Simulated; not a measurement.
# SiH3Br (singlet): correlated methods under varied settings at distance Br1–H2 along a hydrogen transfer = 1.964 Å, part 2 of 2

Gaussian basis; the settings change from run to run. Earlier steps stand in the parts before.

**7. CCSD on RHF/cc-pVDZ**

File in.yaml:

```yaml
crystal:
  periodic: [false, false, false]
  atoms:
    - {symbol: Br, position_ang: [-1.011058, 0.015876, 0.000000]}
    - {symbol: H, position_ang: [0.952942, 0.015876, 0.000000]}
    - {symbol: Si, position_ang: [2.610942, 0.015876, 0.000000]}
    - {symbol: H, position_ang: [3.223123, -0.858408, 1.090012]}
    - {symbol: H, position_ang: [3.223123, -0.858408, -1.090012]}
basis:
  gaussian: {orbitals: cc-pVDZ}
magnetization: {spin_polarized: false}
correlation: {method: ccsd, electrons: all}
scf: {omitted_lower_state_checks: [cluster_reference]}
```

The run is started by

```console
> dft run in.yaml --threads 1 --pin off --events-out ev --progress --plain --max-ram 2393MiB
```

The program printed:

```text
Functional definition: HF
  name "HF"
  cite "Fock, Z. Phys. 61, 126 (1930) doi:10.1007/BF01340294"
  parent pbe
  exchange = exact_x
  correlation = 0
these checks for a lower state are left out or cut short: cluster_reference
629 factors; integrals over basis functions are off by at most 1.2e-3 eV
mean field evaluation 1: about -77902.4809 eV, gradient 1.8e1 eV
mean field evaluation 2: about -77902.4820 eV, gradient 1.8e1 eV
mean field evaluation 4: about -77904.2928 eV, gradient 1.7e0 eV
mean field evaluation 8: about -77904.3382 eV, gradient 1.3e-1 eV
mean field evaluation 16: about -77901.4286 eV, gradient 2.3e1 eV
mean field -77904.33856349 eV, -2862.9316367511 hartree, gradient 1.9e-6 eV, S^2 0.000000; 1 other end points of the search recorded, 0 dependent functions left out; unrestricted orbitals would lower it
reference -77904.33856349 eV, -2862.9316367511 hartree; 26, 26 occupied and 34, 34 virtual orbitals, 629 factors
second order -7.18336501 eV of doubles, -0.00000000 eV of singles
cycle   1  -7.77486178 eV  change   -5.9e-1 eV  update   1.1e-1
cycle   2  -8.05676289 eV  change   -2.8e-1 eV  update   5.4e-2
cycle   3  -8.24090230 eV  change   -1.8e-1 eV  update   4.5e-2
cycle   4  -8.23301616 eV  change    7.9e-3 eV  update   1.8e-2
cycle   5  -8.23714106 eV  change   -4.1e-3 eV  update   8.2e-3
cycle   6  -8.24168786 eV  change   -4.5e-3 eV  update   3.5e-3
cycle   7  -8.24059881 eV  change    1.1e-3 eV  update   1.5e-3
cycle   8  -8.24061055 eV  change   -1.2e-5 eV  update   7.9e-4
cycle   9  -8.24109895 eV  change   -4.9e-4 eV  update   3.7e-4
cycle  10  -8.24086369 eV  change    2.4e-4 eV  update   1.8e-4
cycle  11  -8.24089959 eV  change   -3.6e-5 eV  update   1.1e-4
cycle  12  -8.24095599 eV  change   -5.6e-5 eV  update   7.0e-5
cycle  13  -8.24097046 eV  change   -1.4e-5 eV  update   5.2e-5
Total energy: -77912.57953395 eV, -2863.2344868295 hartree
Checks for a lower state left out: cluster_reference
```

Wall time 2.6 s (1 thread of AMD EPYC 7R43, shared host).

From the report: correlation -8.2410 eV; T1 0.020; largest double amplitude 0.26.

**8. CCSDT(Q) on RHF/STO-3G**

in.yaml, as its differences from that of step 7:

```diff
@@ -9,5 +9,4 @@
 basis:
-  gaussian: {orbitals: cc-pVDZ}
+  gaussian: {orbitals: STO-3G}
 magnetization: {spin_polarized: false}
-correlation: {method: ccsd, electrons: all}
-scf: {omitted_lower_state_checks: [cluster_reference]}
+correlation: {method: ccsdt_q, electrons: all}
```

The command is unchanged.

The program printed:

```text
Functional definition: HF
  name "HF"
  cite "Fock, Z. Phys. 61, 126 (1930) doi:10.1007/BF01340294"
  parent pbe
  exchange = exact_x
  correlation = 0
394 factors; integrals over basis functions are off by at most 7.2e-8 eV
mean field evaluation 1: about -77054.9543 eV, gradient 1.8e1 eV
mean field evaluation 2: about -77054.9656 eV, gradient 1.8e1 eV
mean field evaluation 4: about -77057.9655 eV, gradient 2.0e0 eV
mean field evaluation 8: about -77058.0313 eV, gradient 1.4e-4 eV
mean field evaluation 16: about -77057.9555 eV, gradient 2.0e0 eV
mean field evaluation 32: about -77051.9711 eV, gradient 1.9e1 eV
mean field -77058.02836827 eV, -2831.8303107264 hartree, gradient 1.5e-6 eV, S^2 0.000000; 1 other end points of the search recorded, 0 dependent functions left out; unrestricted orbitals would lower it
unrestricted determinant -77059.27204263 eV, -2831.8760149159 hartree, S^2 0.8947
reference -77058.02836827 eV, -2831.8303107264 hartree; 26, 26 occupied and 4, 4 virtual orbitals, 394 factors
second order -1.98262308 eV of doubles, -0.00000000 eV of singles
cycle   1  -2.51428547 eV  change   -5.3e-1 eV  update   1.3e-1
cycle   2  -2.94987147 eV  change   -4.4e-1 eV  update   8.1e-2
cycle   3  -3.27469552 eV  change   -3.2e-1 eV  update   5.6e-2
cycle   4  -3.26428665 eV  change    1.0e-2 eV  update   2.2e-2
cycle   5  -3.28757811 eV  change   -2.3e-2 eV  update   1.1e-2
cycle   6  -3.30888124 eV  change   -2.1e-2 eV  update   4.3e-3
cycle   7  -3.30056177 eV  change    8.3e-3 eV  update   2.1e-3
cycle   8  -3.30040724 eV  change    1.5e-4 eV  update   5.3e-4
cycle   9  -3.30126962 eV  change   -8.6e-4 eV  update   2.5e-4
cycle  10  -3.30113028 eV  change    1.4e-4 eV  update   1.8e-4
cycle  11  -3.30102903 eV  change    1.0e-4 eV  update   1.2e-4
cycle  12  -3.30108808 eV  change   -5.9e-5 eV  update   8.7e-5
cycle  13  -3.30106334 eV  change    2.5e-5 eV  update   7.1e-5
cycle  14  -3.30110656 eV  change   -4.3e-5 eV  update   5.2e-5
cycle  15  -3.30110562 eV  change    9.4e-7 eV  update   2.4e-5
cycle  16  -3.30110135 eV  change    4.3e-6 eV  update   1.1e-5
cycle  17  -3.30109606 eV  change    5.3e-6 eV  update   4.1e-6
cycle  18  -3.30109447 eV  change    1.6e-6 eV  update   1.5e-6
perturbative correction 0.00128147 eV, 0.0000470933 hartree
Total energy: -77061.32818126 eV, -2831.9515766171 hartree
```

Wall time 12 s (1 thread of AMD EPYC 7R43, shared host); peak memory 0.56 GiB.

From the report: correlation -3.2998 eV; T1 0.023; largest double amplitude 0.47.

**9. CCSDT/STO-3G**

in.yaml, as its differences from that of step 8:

```diff
@@ -9,4 +9,6 @@
 basis:
-  gaussian: {orbitals: STO-3G}
+  gaussian: {orbitals: STO-3G, point_charges: [{charge: -0.50, position_ang: [6.314, -0.886, 0.451]}]}
 magnetization: {spin_polarized: false}
-correlation: {method: ccsdt_q, electrons: all}
+hamiltonian: {xc: {name: B3LYP}}
+correlation: {method: ccsdt, electrons: all}
+output: {forces: true}
```

Launched as before.

The program printed:

```text
Functional definition: B3LYP
  name "B3LYP"
  cite "Stephens, Devlin, Chabalowski & Frisch, J. Phys. Chem. 98, 11623 (1994) doi:10.1021/j100096a001"
  cite "Becke, Phys. Rev. A 38, 3098 (1988) doi:10.1103/PhysRevA.38.3098"
  cite "Lee, Yang & Parr, Phys. Rev. B 37, 785 (1988) doi:10.1103/PhysRevB.37.785"
  cite "Vosko, Wilk & Nusair, Can. J. Phys. 58, 1200 (1980) doi:10.1139/p80-159"
  parameter a0 = 0.2
  parameter ax = 0.72
  parameter ac = 0.81
  exchange = (1 - a0 - ax)*slater_x + ax*b88_x + a0*exact_x
  correlation = (1 - ac)*vwn_rpa_c + ac*lyp_c
394 factors; integrals over basis functions are off by at most 7.2e-8 eV
mean field evaluation 1: about -77107.0773 eV, gradient 2.4e1 eV
mean field evaluation 2: about -77107.0545 eV, gradient 2.4e1 eV
mean field evaluation 4: about -77111.3716 eV, gradient 5.0e0 eV
mean field evaluation 8: about -77111.5954 eV, gradient 2.5e-2 eV
mean field evaluation 16: about -77111.5924 eV, gradient 4.6e-7 eV
mean field -77111.59243011 eV, -2833.7987536918 hartree, gradient 5.3e-7 eV, S^2 0.000000; 0 other end points of the search recorded, 0 dependent functions left out; unrestricted orbitals would lower it
mean field evaluation 32: about -77059.2326 eV, gradient 3.1e0 eV
unrestricted determinant -77059.35408962 eV, -2831.8790300873 hartree, S^2 0.8686
reference -77058.04324060 eV, -2831.8308572743 hartree; 26, 26 occupied and 4, 4 virtual orbitals, 394 factors
second order -2.19264324 eV of doubles, -0.23272233 eV of singles
cycle   1  -2.70400159 eV  change   -4.6e-1 eV  update   1.1e-1
cycle   2  -3.09626399 eV  change   -3.9e-1 eV  update   6.5e-2
cycle   3  -3.35353564 eV  change   -2.6e-1 eV  update   4.6e-2
cycle   4  -3.37712756 eV  change   -2.4e-2 eV  update   2.2e-2
cycle   5  -3.39904287 eV  change   -2.2e-2 eV  update   8.2e-3
cycle   6  -3.40800950 eV  change   -9.0e-3 eV  update   3.4e-3
cycle   7  -3.40224731 eV  change    5.8e-3 eV  update   1.3e-3
cycle   8  -3.40420351 eV  change   -2.0e-3 eV  update   5.8e-4
cycle   9  -3.40480896 eV  change   -6.1e-4 eV  update   3.2e-4
cycle  10  -3.40440669 eV  change    4.0e-4 eV  update   2.6e-4
cycle  11  -3.40463340 eV  change   -2.3e-4 eV  update   2.0e-4
cycle  12  -3.40439381 eV  change    2.4e-4 eV  update   1.1e-4
cycle  13  -3.40448593 eV  change   -9.2e-5 eV  update   4.9e-5
cycle  14  -3.40454724 eV  change   -6.1e-5 eV  update   2.2e-5
cycle  15  -3.40454552 eV  change    1.7e-6 eV  update   1.0e-5
cycle  16  -3.40454586 eV  change   -3.4e-7 eV  update   3.9e-6
cycle  17  -3.40454526 eV  change    6.0e-7 eV  update   2.0e-6
cycle  18  -3.40454593 eV  change   -6.8e-7 eV  update   1.2e-6
WARN: these amplitudes may be one of several solutions (largest doubles amplitude 0.43, level shift 1.12 eV)
the calculation of the forces begins
Total energy: -77061.44778653 eV, -2831.9559720296 hartree
Atom 0 at    -1.011058     0.015876     0.000000 Å, force     1.022842    -0.139163    -0.000710 eV/Å
Atom 1 at     0.952942     0.015876     0.000000 Å, force     0.386378     0.239122    -0.009174 eV/Å
Atom 2 at     2.610942     0.015876     0.000000 Å, force     0.404737    -2.234033     0.040554 eV/Å
Atom 3 at     3.223123    -0.858408     1.090012 Å, force    -0.887918     1.039852    -0.410950 eV/Å
Atom 4 at     3.223123    -0.858408    -1.090012 Å, force    -0.873167     1.038138     0.392874 eV/Å
Dipole moment:     0.590874     0.112503     0.008292 e Å
```

It took 18 s on 1 thread of AMD EPYC 7R43, shared host; peak memory 0.34 GiB.

From the report: correlation -3.4045 eV; T1 0.010; largest double amplitude 0.43. The orbitals are Kohn-Sham ones, so correlation energy and T1 don't compare with those on Hartree-Fock orbitals. The report flags that the cluster equations may have other roots.

**10. All runs side by side**

Where basis and cores are those of an earlier RCCSDT(Q)/cc-pVDZ run (-77912.3336 eV), and the state is the same kind, the miss against it is given. † marks a result that the program doubts.

```
                                                    level         correlated  functions  energy (eV)  from RCCSDT(Q) (meV)    time
                                             CISD/cc-pVDZ  outside noble gas         60  -77911.0466                1287.0   2.8 s
                                       BCCD on RHF/6-31G*            valence         60  -77906.5786                         4.4 s
                                   CCSD(T) on RHF/cc-pVDZ            valence         60  -77912.5686                         4.5 s
                                               HF/cc-pVDZ                            60  -77904.3386                7995.0  0.57 s
                                    BCCD(T) on RHF/6-31G*  outside noble gas         60  -77903.2325                         3.9 s
                                      CCSD on RHF/cc-pVDZ                all         60  -77912.5795                         2.6 s
                                   CCSDT(Q) on RHF/STO-3G                all         30  -77061.3282                          12 s
CCSDT/STO-3G (beside a point charge, on B3LYP orbitals) †                all         30  -77061.4478                          18 s
```

**11. Results**

The summary covers parts 1 to 2.

| quantity | value |
| --- | --- |
| runs | 8 |
| quickest | HF/cc-pVDZ, 0.57 s |
| slowest | CCSDT/STO-3G (beside a point charge, on B3LYP orbitals) †, 18 s |

What this shows: Total energies in different bases, with other cores or another treatment of relativity can't be set against each other. CCSDT/STO-3G (beside a point charge, on B3LYP orbitals) † took 31 times as long as HF/cc-pVDZ; the jobs differ in more than the method. Hartree-Fock, CASSCF and CASCI lack dynamic correlation by design.
